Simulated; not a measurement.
# ZnSe with one H guest: a line through an energy map, part 3 of 3

One line of a two-coordinate grid on ZnSe with one H guest (9 atoms in the cell, cell charge +1): place of H9 along a1 is varied, at place of H9 along a2 = 0.000.

DFT LDA, scalar-relativistic, plane waves, PAW. Earlier steps stand in the parts before.

### Step 6. Point (3/6, 0/6) of the map's two axes

input.yaml reads:

```yaml
crystal:
  lattice:
    - [-3.9820046754, -3.9820046754, 0.0]
    - [-3.9820046754, 3.9820046754, 0.0]
    - [3.9820046754, 0.0, -5.2585263399]
  atoms:
    - { symbol: Zn, position: [1.0, 1.0, 1.0] }
    - { symbol: Zn, position: [0.5, 0.5, 1.0] }
    - { symbol: Zn, position: [1.0, 0.5, 1.0] }
    - { symbol: Zn, position: [0.5, 1.0, 1.0] }
    - { symbol: Se, position: [0.1101682683, 0.6101682683, 0.7203365366] }
    - { symbol: Se, position: [0.6101682683, 0.1101682683, 0.7203365366] }
    - { symbol: Se, position: [0.8898317317, 0.8898317317, 0.2796634634] }
    - { symbol: Se, position: [0.3898317317, 0.3898317317, 0.2796634634] }
    - { symbol: H, position: [0.8749792674, 0.3749792674, 0.4088740959] }
total_charge: 1
basis:
  ecutwfc: 420
kpoints:
  mp_grid: { grid: [6, 6, 6] }
hamiltonian:
  xc: lda
  pseudopotentials: { kind: paw, paw: { folder: soft_1 } }
scf:
  occupations: { method: gaussian, width: 0.05 }
output:
  forces: true
  stress: true
  eigenvalues: true
  write_density: true
  write_potential: true
  elf: true
  volumetric_format: npy
```

Command:

```console
dft run input.yaml --threads 4 --pin off --max-ram 8192MiB --backend cpu --events-out ev --progress --plain --runs-dir out
```

The program printed:

```text
Warning: <dir> the record states the generating functional pbe (its physics header spells it `PBE`), which answers neither for hamiltonian.xc's functional nor for the lda family's — results may be inconsistent (PPs are generated against a specific XC)
Warning: <dir> the record states the generating functional pbe (its physics header spells it `PBE`), which answers neither for hamiltonian.xc's functional nor for the lda family's — results may be inconsistent (PPs are generated against a specific XC)
Warning: <dir> the record states the generating functional pbe (its physics header spells it `PBE`), which answers neither for hamiltonian.xc's functional nor for the lda family's — results may be inconsistent (PPs are generated against a specific XC)
Warning: RAYON_NUM_THREADS=4 ignored (pool sized by the plan → 4); use --threads N
Engine: dft, aarch64-unknown-linux-gnu
Pseudopotentials: kind: paw
Pseudopotential: Zn, paw, valence charge 12, recommended cutoff 420 eV (normal), <dir>
Pseudopotential: Se, paw, valence charge 16, recommended cutoff 420 eV (normal), <dir>
Pseudopotential: H, paw, valence charge 1, recommended cutoff 420 eV (normal), <dir>
Functional definition: SPW92
  exchange = slater_x
  correlation = pw_c
Crystal: 9 atoms, lattice volume = 166.762 Å³
Basis set: ecut = 420 eV, 3273 PW (Γ)
Bands: 68, of which v1, the nominal top of the filled ones, is band 56 counted from 1 (55 counted from 0)
Symmetry: 2 space group operations
Space group: Cm (ITA 8), of the structure as read, at distance tolerance 5.5e-5 Å
k-points: 68 of 216 (time reversal used)
Non-local potential: Zn, projectors of the file, l = 0: 2, l = 1: 2, l = 2: 3, l = 3: 1
Non-local potential: Se, projectors of the file, l = 0: 2, l = 1: 2, l = 2: 3, l = 3: 1
Non-local potential: H, projectors of the file, l = 0: 2, l = 1: 1
PAW form: soft (Blöchl's): semilocal exchange-correlation on the pseudo side does not see the compensation charge
PAW frozen core: Zn, regenerated for the run's functional, and the local potential with it (the file was generated under x = pbe(κ = 0.804, μ = 0.2195149727645171), c = pbe(β = 0.06672455060314922))
PAW frozen core: Se, regenerated for the run's functional, and the local potential with it (the file was generated under x = pbe(κ = 0.804, μ = 0.2195149727645171), c = pbe(β = 0.06672455060314922))
PAW one-centre angular grid: Zn, 590 points (default); XC on 64 Gauss nodes
PAW one-centre angular grid: Se, 590 points (default); XC on 64 Gauss nodes
PAW one-centre angular grid: H, 110 points (default); XC on 64 Gauss nodes
Initial density: superposition of atomic densities (chi_scale 0.1, normalization cell, long waves kept (reshape's long-wave potential 0.08 eV rms))
Initial wavefunctions: pseudopotential atomic-orbital guess
Functional: x = slater, c = lda
SCF iter   1: F=—  HF=-34548.964142 eV  |F-HF|=—  |Δ(HF+E_count)|=         —  Δρ=9.58e-2  dr2=1.51e1  ethr=3.10e-3  ⟨swp⟩=6.1  Hψ=19318  notcnv=0  defer=45
preconditioner: auto → Resta (q_TF=auto, 2.553 Å⁻¹)  ε∞=4.7  [insulator: Δε(μ)=0.877 eV  Ē_g=12.674 eV  σ=0.050 eV  W_gap=1.00  n_scr=44 (ndim 8)  ℏωp=24.4 eV  f_vac=0.022  D(μ)=0.00/eV (n_scr^D=0)  ε∞_Penn≈4.7]
SCF iter   2: F=—  HF=-34545.059926 eV  |F-HF|=—  |Δ(HF+E_count)|=    3.90e0  Δρ=1.70e-2  dr2=1.20e0  ethr=3.10e-3  ⟨swp⟩=3.0  Hψ=8342  notcnv=0  defer=419
SCF iter   3: F=—  HF=-34544.498841 eV  |F-HF|=—  |Δ(HF+E_count)|=   5.61e-1  Δρ=1.37e-2  dr2=5.09e-1  ethr=1.07e-3  ⟨swp⟩=2.0  Hψ=6876  notcnv=0  defer=419
SCF iter   4: F=—  HF=-34544.429716 eV  |F-HF|=—  |Δ(HF+E_count)|=   6.91e-2  Δρ=8.30e-3  dr2=6.63e-2  ethr=4.54e-4  ⟨swp⟩=3.1  Hψ=8216  notcnv=0  defer=411
SCF iter   5: F=—  HF=-34544.448695 eV  |F-HF|=—  |Δ(HF+E_count)|=   1.90e-2  Δρ=2.46e-3  dr2=6.88e-3  ethr=5.92e-5  ⟨swp⟩=2.0  Hψ=6893  notcnv=0  defer=411
SCF iter   6: F=—  HF=-34544.446747 eV  |F-HF|=—  |Δ(HF+E_count)|=   1.95e-3  Δρ=1.12e-3  dr2=1.35e-3  ethr=6.14e-6  ⟨swp⟩=2.0  Hψ=8021  notcnv=0  defer=411
SCF iter   7: F=—  HF=-34544.446712 eV  |F-HF|=—  |Δ(HF+E_count)|=   3.56e-5  Δρ=3.31e-4  dr2=1.52e-4  ethr=1.21e-6  ⟨swp⟩=2.0  Hψ=8018  notcnv=0  defer=411
SCF iter   8: F=—  HF=-34544.446739 eV  |F-HF|=—  |Δ(HF+E_count)|=   2.70e-5  Δρ=9.36e-5  dr2=8.43e-6  ethr=1.36e-7  ⟨swp⟩=2.0  Hψ=8021  notcnv=0  defer=411
SCF iter   9: F=—  HF=-34544.446779 eV  |F-HF|=—  |Δ(HF+E_count)|=   3.99e-5  Δρ=6.59e-5  dr2=3.79e-6  ethr=7.53e-9  ⟨swp⟩=2.2  Hψ=6421  notcnv=0  defer=411
SCF iter  10: F=—  HF=-34544.446778 eV  |F-HF|=—  |Δ(HF+E_count)|=   1.17e-6  Δρ=2.11e-5  dr2=4.44e-7  ethr=3.39e-9  ⟨swp⟩=2.0  Hψ=6084  notcnv=0  defer=411
SCF iter  11: F=-34544.446778 eV  HF=-34544.446778 eV  |F-HF|=7.36e-8  |Δ(HF+E_count)|=   3.52e-8  Δρ=7.45e-6  dr2=6.40e-8  ethr=8.93e-11  ⟨swp⟩=16.4  Hψ=41871  notcnv=0
SCF 1 converged in 11 iterations: F = -34544.446778 eV  dr2 = 6.40e-8
SCF converged after 11 iterations
Free energy (F): -34544.446778 eV
Harris-Foulkes:  -34544.446778 eV  (|F-HF|=7.36e-8)
Internal energy: -34544.446778 eV  (E = F + TS)
E sigma→0 (E₀):  -34544.446778 eV
Fermi energy:    7.860354 eV
--- Per-component energies (eV) ---
  E_band       = -1496.668282
  E_kinetic    = 1038.323611
  E_local      = -19037.051139  (includes V_loc(G=0)·N_el)
  E_nonlocal   = 1885.498312
  E_hartree    = 8825.953061
  E_xc         = -650.417674
  E_vxc        = -569.396577  (∫ρ·V_xc dr)
  E_paw        = -15483.181626  (= ΣΔE_a)
  E_vpaw       = -2465.957246  (= ΣTr[D̂ρ^β])
  E_aug_tail   = -0.002968  (compensation charges beyond the density's cutoff)
  E_ewald      = -11138.666368
  E_core_change = 15.098014  (= ΣΔE_core)
  E_smearing   = -0.000000  (= −TS)
  E_closure    = 0.000000  (closes the sum)
  E_deformation_potential = 13.544393  (in the stress; not in F)
  Σ components = -34544.446778   (vs F -34544.446778, Δ=0.00e0)
--- Forces (eV/Å), atoms counted from 1 ---
  atom   1  Zn     0.05462070     0.40742381     0.07445541
  atom   2  Zn     0.05462070    -0.40742381     0.07445541
  atom   3  Zn     0.27065176     0.00000000     0.11845560
  atom   4  Zn    -0.67463926     0.00000000    -0.02966903
  atom   5  Se     0.60307218     0.00000000     1.39231090
  atom   6  Se    -0.01790222     0.00000000    -0.06634439
  atom   7  Se     0.03984843     0.14615480     0.04773409
  atom   8  Se     0.03984843    -0.14615480     0.04773409
  atom   9  H     -0.37012760     0.00000000    -1.65917880
  max |Σ_I F_I| component: 4.67e-5 eV/Å
--- Stress (GPa, compression-positive) ---
        1.211830       0.000000      -1.313642
        0.000000       1.387893       0.000000
       -1.313642       0.000000      -2.370382
  P = ⅓ Tr σ = 0.0764 GPa (0.764 kbar)
--- Band table (eV; the first three rows and the last of 68) ---
  k-point 0: bands = ["-40.4540", "-40.4188", "-40.4178", "-40.3149", "-40.3110", "-39.7532", "-39.7530", "-39.7524", "-39.7523", "-39.7394", "-39.7393", "-39.7331", "-39.7329", "-39.7306", "-39.7305", "-39.4539", "-39.4508", "-39.4487", "-39.4416", "-39.4382", "-6.5385", "-5.3119", "-4.9774", "-4.7147", "0.0658", "0.1877", "0.2152", "0.3094", "0.4018", "0.4128", "0.5022", "0.7017", "0.7327", "0.8309", "0.8603", "0.8637", "0.9054", "0.9081", "0.9462", "0.9920", "1.0200", "1.0227", "1.0914", "1.3392", "1.8086", "3.1302", "3.1773", "3.3902", "4.0418", "4.1002", "4.4587", "4.8067", "4.8092", "6.8132", "7.5769", "7.5800", "8.3880", "9.2732", "9.9578", "11.9830", "12.3687", "12.7774", "12.8230", "12.9713", "13.0942", "13.3476", "13.5393", "15.8301"]
  k-point 1: bands = ["-40.4540", "-40.4188", "-40.4178", "-40.3149", "-40.3110", "-39.7532", "-39.7530", "-39.7524", "-39.7523", "-39.7394", "-39.7393", "-39.7331", "-39.7329", "-39.7306", "-39.7305", "-39.4539", "-39.4508", "-39.4487", "-39.4416", "-39.4382", "-6.4656", "-5.3621", "-4.9804", "-4.7794", "0.0360", "0.1755", "0.2071", "0.3078", "0.3925", "0.4054", "0.4746", "0.6987", "0.7348", "0.7948", "0.8519", "0.8568", "0.8899", "0.8901", "0.9283", "0.9927", "1.0198", "1.0237", "1.0916", "1.3391", "1.9822", "2.9729", "2.9976", "3.6280", "4.3784", "4.3876", "4.6020", "4.9266", "4.9293", "6.3986", "7.3528", "7.3685", "8.5978", "9.3610", "10.3684", "10.9628", "11.9500", "12.0470", "12.1774", "12.9296", "13.1049", "13.2058", "14.2211", "16.6951"]
  k-point 2: bands = ["-40.4540", "-40.4188", "-40.4178", "-40.3149", "-40.3110", "-39.7532", "-39.7530", "-39.7524", "-39.7523", "-39.7394", "-39.7393", "-39.7331", "-39.7329", "-39.7306", "-39.7305", "-39.4539", "-39.4508", "-39.4487", "-39.4416", "-39.4382", "-6.2711", "-5.5276", "-4.9863", "-4.8906", "-0.0204", "0.1493", "0.1934", "0.3055", "0.3784", "0.3909", "0.4282", "0.6953", "0.7353", "0.7405", "0.8200", "0.8387", "0.8638", "0.8816", "0.9011", "0.9937", "1.0196", "1.0265", "1.0919", "1.3389", "2.2474", "2.7984", "2.9044", "4.0384", "4.8706", "4.8963", "4.9489", "5.2519", "5.2611", "5.8058", "6.8491", "6.9180", "8.4749", "9.5374", "10.4941", "10.8124", "10.8820", "11.0207", "11.4455", "12.3154", "13.4736", "13.7753", "14.2653", "16.5467"]
  k-point 67: bands = ["-40.4540", "-40.4188", "-40.4178", "-40.3149", "-40.3110", "-39.7532", "-39.7530", "-39.7524", "-39.7523", "-39.7394", "-39.7393", "-39.7330", "-39.7330", "-39.7306", "-39.7305", "-39.4539", "-39.4508", "-39.4487", "-39.4416", "-39.4382", "-6.0087", "-5.3378", "-5.2784", "-5.0323", "0.1774", "0.5194", "0.5452", "0.5614", "0.5847", "0.6266", "0.6477", "0.7066", "0.7094", "0.7483", "0.7798", "0.7801", "0.8066", "0.8135", "0.8176", "0.8508", "0.8520", "0.8678", "0.8748", "0.8936", "1.2044", "1.9089", "2.7264", "2.8396", "4.1090", "5.2091", "6.3363", "6.4141", "6.4573", "6.5864", "6.6939", "6.9561", "8.6641", "9.7911", "10.4217", "11.2812", "11.4410", "12.8500", "13.2047", "13.2984", "13.4986", "13.6587", "14.3209", "14.3424"]
```

Wall time 54 s (4 threads of Arm Neoverse N1, shared host); peak memory 0.86 GiB.

The maps below are laid out on this run's own conventional cell (a, b, c = 7.964, 7.964, 6.596 Å).

Density in a lattice plane of the grid's cell (edges 7.96 and 6.60 Å, at 0.250 of the third edge), which holds Zn and Se and H.

Ten even steps from ' ' (0.01 e/Å³) to '@' (45.85 e/Å³):
```
          ::..                    ::..          
                                                
                                                
                                                
                                                
                                                
                                                
                                                
                                                
        ..                      ..              
      ++##..                  ++##..            
    --@@--                  --@@--              
    ....                    ....                
                                                
            ..::                    ..::        
          --@@--                  --@@--        
```
Columns run along the first of these edges and rows up along the second, over one cell in 24 and 16 even steps from the bottom left corner. Atoms in the plane (fractional): Zn at (0.75, 0.00), Zn at (0.25, 0.00), Se at (0.64, 0.28), Se at (0.14, 0.28), H at (0.88, 0.59).

ELF in the same plane.

Values, 10 rows by 12 columns:
```
0.10 0.16 0.06 0.09 0.17 0.06 0.08 0.17 0.06 0.09 0.16 0.10
0.10 0.15 0.16 0.15 0.05 0.02 0.09 0.16 0.16 0.15 0.04 0.04
0.24 0.12 0.08 0.03 0.01 0.02 0.06 0.11 0.08 0.03 0.21 0.74
0.14 0.03 0.03 0.22 0.25 0.04 0.03 0.03 0.03 0.32 0.97 0.97
0.02 0.10 0.71 0.85 0.71 0.10 0.01 0.08 0.53 0.81 0.93 0.43
0.15 0.77 0.80 0.83 0.70 0.08 0.16 0.75 0.69 0.75 0.56 0.06
0.69 0.59 0.15 0.78 0.45 0.13 0.75 0.63 0.11 0.74 0.40 0.14
0.77 0.35 0.67 0.57 0.16 0.24 0.79 0.37 0.72 0.57 0.16 0.28
0.65 0.63 0.42 0.09 0.06 0.23 0.56 0.62 0.40 0.09 0.06 0.29
0.36 0.27 0.09 0.00 0.09 0.18 0.20 0.23 0.09 0.00 0.09 0.28
```
Columns run along the first of these edges and rows up along the second, over one cell in 12 and 10 even steps from the bottom left corner. Atoms in the plane (fractional): Zn at (0.75, 0.00), Zn at (0.25, 0.00), Se at (0.64, 0.28), Se at (0.14, 0.28), H at (0.88, 0.59).

Both are smooth fields of the valence electrons: close to the nuclei they are not physical.

The highest ELF values outside the cores: 1.00 at H; 0.87 beside Se, off the lines to its neighbours, 0.9 Å from Se; 0.82 on the Se–Zn line, 0.8 Å from Se.

### Step 7. Point (4/6, 0/6) of the map's two axes

input.yaml: that of step 6 with these lines changed.

```diff
@@ -14,3 +14,3 @@
     - { symbol: Se, position: [0.3898317317, 0.3898317317, 0.2796634634] }
-    - { symbol: H, position: [0.8749792674, 0.3749792674, 0.4088740959] }
+    - { symbol: H, position: [0.8749792674, 0.3749792674, 0.2422074293] }
 total_charge: 1
```

Command:

```console
dft run input.yaml --threads 4 --pin off --max-ram 8192MiB --backend cpu --events-out ev --progress --plain --runs-dir out
```

The program printed, cut to the lines that bear on the results:

```text
Warning: <dir> the record states the generating functional pbe (its physics header spells it `PBE`), which answers neither for hamiltonian.xc's functional nor for the lda family's — results may be inconsistent (PPs are generated against a specific XC)
[...]
Warning: RAYON_NUM_THREADS=4 ignored (pool sized by the plan → 4); use --threads N
[...]
Pseudopotentials: kind: paw
Pseudopotential: Zn, paw, valence charge 12, recommended cutoff 420 eV (normal), <dir>
Pseudopotential: Se, paw, valence charge 16, recommended cutoff 420 eV (normal), <dir>
[...]
  atom   2  Zn     0.00513272    -0.18480657    -0.02012761
  atom   3  Zn     0.19236882     0.00000000    -0.02358627
  atom   4  Zn    -0.17820562     0.00000000    -0.01713456
  atom   5  Se     0.00465059     0.00000000     0.68600296
  atom   6  Se     0.00699214     0.00000000     0.33819165
  atom   7  Se     0.00198257     0.00620166    -0.25516321
  atom   8  Se     0.00198257    -0.00620166    -0.25516321
[...]
--- Stress (GPa, compression-positive) ---
        0.496579       0.000000       0.077762
        0.000000       0.499166       0.000000
        0.077763       0.000000      -1.746011
  P = ⅓ Tr σ = -0.2501 GPa (-2.501 kbar)
--- Band table (eV; the first three rows and the last of 68) ---
[...]
```

Wall time 55 s (4 threads of Arm Neoverse N1, shared host); peak memory 0.86 GiB.

### Step 8. Point (5/6, 0/6) of the map's two axes

input.yaml: that of step 7 with these lines changed.

```diff
@@ -14,3 +14,3 @@
     - { symbol: Se, position: [0.3898317317, 0.3898317317, 0.2796634634] }
-    - { symbol: H, position: [0.8749792674, 0.3749792674, 0.2422074293] }
+    - { symbol: H, position: [0.8749792674, 0.3749792674, 0.0755407626] }
 total_charge: 1
```

Command:

```console
dft run input.yaml --threads 4 --pin off --max-ram 8192MiB --backend cpu --events-out ev --progress --plain --runs-dir out
```

The program printed, cut to the lines that bear on the results:

```text
Warning: <dir> the record states the generating functional pbe (its physics header spells it `PBE`), which answers neither for hamiltonian.xc's functional nor for the lda family's — results may be inconsistent (PPs are generated against a specific XC)
[...]
Warning: RAYON_NUM_THREADS=4 ignored (pool sized by the plan → 4); use --threads N
[...]
Pseudopotentials: kind: paw
Pseudopotential: Zn, paw, valence charge 12, recommended cutoff 420 eV (normal), <dir>
Pseudopotential: Se, paw, valence charge 16, recommended cutoff 420 eV (normal), <dir>
[...]
  atom   2  Zn     0.24921237     0.63438361    -0.11156293
  atom   3  Zn    -4.76426138     0.00000000     1.19076935
  atom   4  Zn     0.30377610     0.00000000    -0.04177002
  atom   5  Se     0.29519297     0.00000000     0.02637197
  atom   6  Se     0.13526596     0.00000000     0.28971519
  atom   7  Se    -0.13911633     0.05407783    -0.26738138
  atom   8  Se    -0.13911633    -0.05407783    -0.26738138
[...]
--- Stress (GPa, compression-positive) ---
        6.572482       0.000000      -0.910021
        0.000000       2.461145       0.000000
       -0.910022       0.000000       0.906021
  P = ⅓ Tr σ = 3.3132 GPa (33.132 kbar)
--- Band table (eV; the first three rows and the last of 68) ---
[...]
```

It took 63 s on 4 threads of Arm Neoverse N1, shared host; peak memory 0.86 GiB.

### Step 9. What came out

This closing draws on all 3 parts.

| place of H9 along a1 | step | energy (eV) | slope (eV per unit fraction) | band gap on the k-mesh (eV) | largest force on an atom (eV/Å) |
| --- | --- | --- | --- | --- | --- |
| 0.167 | 3 | 1.00 | −24.6 | 0.11 | 5.21 |
| 0.333 | 4 | 0.00 | −1.4 | 0.95 | 1.31 |
| 0.500 | 6 | 0.13 | 7.3 | 0.56 | 1.70 |
| 0.667 | 7 | 1.41 | 2.1 | 0.00 | 0.69 |
| 0.833 | 8 | 1.47 | 18.9 | 0.49 | 4.91 |

Energies count from the lowest point of the line. Slopes come from the forces (and the stress, where the cell changes), not from differences of energies.

```csv
run,outcome
"step 5, run with xc pbe, ecutwfc left out (against step 4)",converged; the pressure goes from 1.7 to 8.0 GPa; the gap on the mesh goes from 0.95 to 1.10 eV
```

Along the line the energy is lowest at 0.333. A fit to energies and slopes at the lowest point and its two neighbours puts the minimum at 0.4233, with a curvature of about 59 eV per (unit fraction)². The highest point computed, at 0.833, lies 1.47 eV above the lowest. The gap on the mesh reads zero on part of the line; semilocal functionals close small gaps early. This is one cut through a surface in two coordinates; the map's lowest point lies off it. The host is rigid and the atom is kept to this plane, so wells and barriers of the map are not those of diffusion. The cell is charged and small, and no correction for images or background is made. The gap on the mesh closes on part of the grid. Spin polarisation is off in the runs that give these values; a magnetic solution could lie lower.
